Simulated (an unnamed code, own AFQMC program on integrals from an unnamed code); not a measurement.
# GaNH4SO (singlet): AFQMC on the coupled-cluster ladder, def2-TZVP, part 2 of 2

unnamed code, Gaussian basis, and an in-house AFQMC program on its integrals; all values are calculated; def2-TZVP, frozen cores.

## 8. B3LYP (unrestricted)

Contents of in.yaml:

```yaml
crystal:
  periodic: [false, false, false]
  atoms:
    - {symbol: N, position_ang: [1.481158, 0.048953, 0.615221]}
    - {symbol: Ga, position_ang: [-0.207431, 0.088323, -0.024124]}
    - {symbol: O, position_ang: [-0.816022, -1.122382, -1.185645]}
    - {symbol: S, position_ang: [-1.640813, 1.652553, 0.540999]}
    - {symbol: H, position_ang: [2.134767, -0.705674, 0.451151]}
    - {symbol: H, position_ang: [1.816372, 0.693737, 1.319381]}
    - {symbol: H, position_ang: [-0.174876, -1.788244, -1.452097]}
    - {symbol: H, position_ang: [-2.593155, 1.132723, -0.264876]}
basis:
  gaussian: {orbitals: def2-TZVP}
magnetization: {spin_polarized: true, initial_magnetization: 0}
hamiltonian: {xc: {name: B3LYP}}
```

Started as:

```
$ dft run in.yaml --threads 1 --pin off --events-out ev --progress --plain --max-ram 5632MiB --backend cpu
```

Output, cut to the lines that bear on the results:

```text
Functional definition: B3LYP
  name "B3LYP"
  cite "Stephens, Devlin, Chabalowski & Frisch, J. Phys. Chem. 98, 11623 (1994) doi:10.1021/j100096a001"
  cite "Becke, Phys. Rev. A 38, 3098 (1988) doi:10.1103/PhysRevA.38.3098"
  cite "Lee, Yang & Parr, Phys. Rev. B 37, 785 (1988) doi:10.1103/PhysRevB.37.785"
  cite "Vosko, Wilk & Nusair, Can. J. Phys. 58, 1200 (1980) doi:10.1139/p80-159"
[...]
1156 factors; their error is unknown
[...]
mean field -66821.95707570 eV, -2455.6616289826 hartree, gradient 2.5e-5 eV, S^2 0.000000; 0 other end points of the search recorded, 0 dependent functions left out
reference -66821.95732148 eV, -2455.6616380148 hartree; 33, 33 occupied and 138, 138 virtual orbitals, 1156 factors
Total energy: -66821.95732148 eV, -2455.6616380148 hartree
```

Wall time 8.5 s (1 thread of AMD EPYC 7R13 (Zen 3), shared host); peak memory 0.72 GiB.

From the report: ⟨S²⟩ of the determinant 0.000 (pure singlet: 0.00).

## 9. wB97M-V (unrestricted)

Changes to in.yaml since step 8:

```diff
@@ -14,2 +14,3 @@
 magnetization: {spin_polarized: true, initial_magnetization: 0}
-hamiltonian: {xc: {name: B3LYP}}
+hamiltonian: {xc: {name: wB97M-V}}
+output: {orbitals: {seedname: orbitals}}
```

Launched as before.

Output, cut to the lines that bear on the results:

```text
Functional definition: wB97M-V
  name "wB97M-V"
  cite "Mardirossian & Head-Gordon, J. Chem. Phys. 144, 214110 (2016) doi:10.1063/1.4952647"
  cite "Becke, J. Chem. Phys. 107, 8554 (1997) doi:10.1063/1.475007"
  cite "Vydrov & Van Voorhis, J. Chem. Phys. 133, 244103 (2010) doi:10.1063/1.3521275"
  # Of w^i u^j: cxij and so on, Table III.
[...]
  gx(w, u) = 1 - cx + cx01*u + cx10*w
  gss(w, u) = css00 + css04*u^4 + css10*w + css20*w^2 + css43*w^4*u^3
  gos(w, u) = cos00 + cos10*w + (cos20 + cos21*u)*w^2 + (cos60 + cos61*u)*w^6
[...]
      + integral(e_c_pw_mod_opposite_spin*gos(b97_w_opposite, b97_u_opposite)) + vv10(b, c)
1149 factors; their error is unknown
265 factors; integrals over basis functions are off by at most 9.9e-6 eV
[...]
mean field -66815.40652373 eV, -2455.4209006381 hartree, gradient 4.4e-5 eV, S^2 0.000000; 0 other end points of the search recorded, 0 dependent functions left out
reference -66815.40656815 eV, -2455.4209022704 hartree; 33, 33 occupied and 138, 138 virtual orbitals, 1149 factors
Total energy: -66815.40656815 eV, -2455.4209022704 hartree
```

It took 24 s on 1 thread of AMD EPYC 7R13 (Zen 3), shared host; peak memory 2.3 GiB.

From the report: ⟨S²⟩ of the determinant 0.000 (pure singlet: 0.00).

## 10. B2PLYP (unrestricted)

Changes to in.yaml since step 9:

```diff
@@ -14,3 +14,3 @@
 magnetization: {spin_polarized: true, initial_magnetization: 0}
-hamiltonian: {xc: {name: wB97M-V}}
-output: {orbitals: {seedname: orbitals}}
+hamiltonian: {xc: {name: B2PLYP}}
+correlation: {electrons: outside_noble_gas}
```

Launched as before.

Output, cut to the lines that bear on the results:

```text
Functional definition: B2PLYP
  name "B2PLYP"
  cite "Grimme, J. Chem. Phys. 124, 034108 (2006) doi:10.1063/1.2148954"
  cite "Becke, Phys. Rev. A 38, 3098 (1988) doi:10.1103/PhysRevA.38.3098"
  cite "Lee, Yang & Parr, Phys. Rev. B 37, 785 (1988) doi:10.1103/PhysRevB.37.785"
[...]
1143 factors; integrals over basis functions are off by at most 1.2e-3 eV
[...]
mean field -66796.55900551 eV, -2454.7282671188 hartree, gradient 2.1e-6 eV, S^2 0.000000; 0 other end points of the search recorded, 0 dependent functions left out
21 core orbitals not correlated, not the lowest: weight in the atoms' cores, before any rotation towards them, 0.786 or more for the frozen orbitals, at most 0.213 for the correlated occupied ones
reference -66796.55916036 eV, -2454.7282728092 hartree; 12, 12 occupied and 138, 138 virtual orbitals, 1143 factors
second order -23.21157971 eV of doubles, -0.00000000 eV of singles
Total energy: -66802.82628688 eV, -2454.9585854609 hartree
```

It took 11 s on 1 thread of AMD EPYC 7R13 (Zen 3), shared host; peak memory 3.4 GiB.

From the report: ⟨S²⟩ of the determinant 0.000 (pure singlet: 0.00).

## 11. Phaseless AFQMC, CISD trial on RHF

It reads the integrals that the CCSD(T) run on this determinant wrote.

Started as:

```
$ afqmc ham --method phaseless --trial cisd --walkers 900 --populations 20 --least-time 60 --time-step 0.005 --steps-per-block 50 --equilibration-blocks 28 --max-blocks 4000 --target-error 0.0003 --factor-cut 1e-05 --seed 9133 --release-times 0.21,0.42,0.63,0.9 --release-step 0.03 --release-every 5 --taylor-order 6
```

Output:

```text
orbitals 150  electrons 12 12  factors 1098 of 1143
reference energy -2452.58809570 Eh
CCSD correlation -0.72932834 Eh in 11 cycles, weight of the determinant in the CISD state 0.7908
energy of the start -2453.317421 Eh
 block  time / (1/Eh)  mean weight  energy / Eh
     1     0.250  0.9997  -2453.295260
     2     0.500  0.9988  -2453.310683
     3     0.750  0.9994  -2453.322176
     4     1.000  0.9990  -2453.331342
     5     1.250  0.9984  -2453.334697
     6     1.500  1.0002  -2453.339458
     7     1.750  0.9988  -2453.337943
     8     2.000  0.9994  -2453.343008
     9     2.250  0.9998  -2453.337426
    10     2.500  1.0005  -2453.339982
    13     3.250  0.9998  -2453.339569
    16     4.000  0.9997  -2453.341201
    19     4.750  0.9996  -2453.348179
    22     5.500  1.0011  -2453.345712
    25     6.250  0.9997  -2453.346394
    28     7.000  0.9993  -2453.346239
    31     7.750  0.9996  -2453.346968
    34     8.500  1.0005  -2453.349996
    37     9.250  1.0003  -2453.346781
    40    10.000  1.0009  -2453.345753
    43    10.750  1.0000  -2453.348277
    46    11.500  1.0004  -2453.350587
    49    12.250  1.0000  -2453.347419
    52    13.000  1.0005  -2453.343525
    55    13.750  1.0001  -2453.342718
    58    14.500  1.0005  -2453.349665
    61    15.250  0.9993  -2453.342594
    64    16.000  0.9994  -2453.351582
    67    16.750  1.0010  -2453.351311
    70    17.500  0.9997  -2453.353515
    73    18.250  1.0002  -2453.341768
    76    19.000  1.0002  -2453.344014
    79    19.750  1.0013  -2453.347481
    82    20.500  0.9999  -2453.343534
    85    21.250  0.9997  -2453.348157
    88    22.000  1.0002  -2453.344473
    91    22.750  0.9995  -2453.344952
    94    23.500  1.0007  -2453.344657
    97    24.250  1.0018  -2453.347246
   100    25.000  1.0007  -2453.345531
   103    25.750  1.0007  -2453.346201
   106    26.500  1.0010  -2453.348017
   109    27.250  1.0005  -2453.352280
   112    28.000  0.9990  -2453.348875
   115    28.750  0.9985  -2453.346568
   118    29.500  0.9995  -2453.344372
   121    30.250  1.0005  -2453.344802
   124    31.000  0.9995  -2453.344828
   127    31.750  0.9994  -2453.346622
   130    32.500  0.9989  -2453.353761
   133    33.250  1.0000  -2453.343138
   136    34.000  0.9993  -2453.350264
   139    34.750  1.0001  -2453.351740
   142    35.500  1.0000  -2453.345430
   145    36.250  0.9995  -2453.349932
   148    37.000  0.9986  -2453.353408
   151    37.750  0.9992  -2453.349815
   154    38.500  0.9996  -2453.355165
error from the spread of 20 populations
released: time / (1/Eh)  energy / Eh  error  mean overlap
  0.21  -2453.347821  0.000689  0.9890
  0.42  -2453.347957  0.000623  0.9840
  0.63  -2453.348371  0.000671  0.9777
  0.90  -2453.346182  0.000778  0.9812
energy -2453.347605 +/- 0.000468 Eh
```

Energy -66758.9893 ± 0.0127 eV. Caveats: constraint bias not in the error; error above the target.

## 12. UHF

Changes to in.yaml since step 10:

```diff
@@ -14,3 +14,3 @@
 magnetization: {spin_polarized: true, initial_magnetization: 0}
-hamiltonian: {xc: {name: B2PLYP}}
-correlation: {electrons: outside_noble_gas}
+hamiltonian: {xc: hf}
+output: {orbitals: {seedname: orbitals}}
```

Started as:

```
$ dft run in.yaml --threads 1 --pin off --events-out ev --progress --plain --max-ram 16896MiB --backend cuda --devices 0, --max-vram 18GiB
```

Output:

```text
Functional definition: HF
  name "HF"
  cite "Fock, Z. Phys. 61, 126 (1930) doi:10.1007/BF01340294"
  parent pbe
  exchange = exact_x
  correlation = 0
1344 factors; their error is unknown
mean field evaluation 1: about -66732.5538 eV, gradient 3.6e1 eV
mean field evaluation 2: about -66735.4889 eV, gradient 2.4e1 eV
mean field evaluation 4: about -66737.3780 eV, gradient 1.2e0 eV
mean field evaluation 8: about -66738.3209 eV, gradient 4.4e-1 eV
mean field -66738.32121350 eV, -2452.5880677371 hartree, gradient 1.3e-5 eV, S^2 0.000000; 0 other end points of the search recorded, 0 dependent functions left out
reference -66738.32121350 eV, -2452.5880677371 hartree; 33, 33 occupied and 138, 138 virtual orbitals, 1344 factors
Total energy: -66738.32121350 eV, -2452.5880677371 hartree
```

Wall time 5.5 s (1 × NVIDIA H100 80GB HBM3 with 1 thread of AMD EPYC 7R13 (Zen 3), shared host); peak host memory 3.4 GiB.

From the report: ⟨S²⟩ of the determinant 0.000 (pure singlet: 0.00).

## 13. AFQMC on the ladder

On the RHF determinant, counted from CCSD(T) (a yardstick, not exact):

| level | energy (eV) | from CCSD(T) (meV) | statistical error (meV) |
| --- | --- | --- | --- |
| HF | -66738.3220 | +20613.8 |  |
| MP2 | -66757.3422 | +1593.5 |  |
| CCSD | -66758.1680 | +767.7 |  |
| CCSD(T) | -66758.9358 | 0.0 |  |
| Phaseless AFQMC, CISD trial, step 0.005, 900 walkers | -66758.9893 | -53.5 | 12.7 |

The functionals' totals stand on their own zeros and serve differences with other points: PBE -66803.450 eV; r2SCAN -66817.271 eV; PBE0 -66805.475 eV; B3LYP -66821.957 eV; wB97M-V -66815.407 eV; B2PLYP -66802.826 eV.

## 14. Outcome

What follows sums up all 2 parts.

| quantity | value |
| --- | --- |
| Phaseless AFQMC, CISD trial on RHF from CCSD(T) | -53.5 ± 12.7 meV |

What this shows: On RHF the phaseless walk with the CISD trial lies -53.5 meV from CCSD(T), 4 times its error bar. Error bars are statistical and leave out the constraint, the time step and what remains of the start.
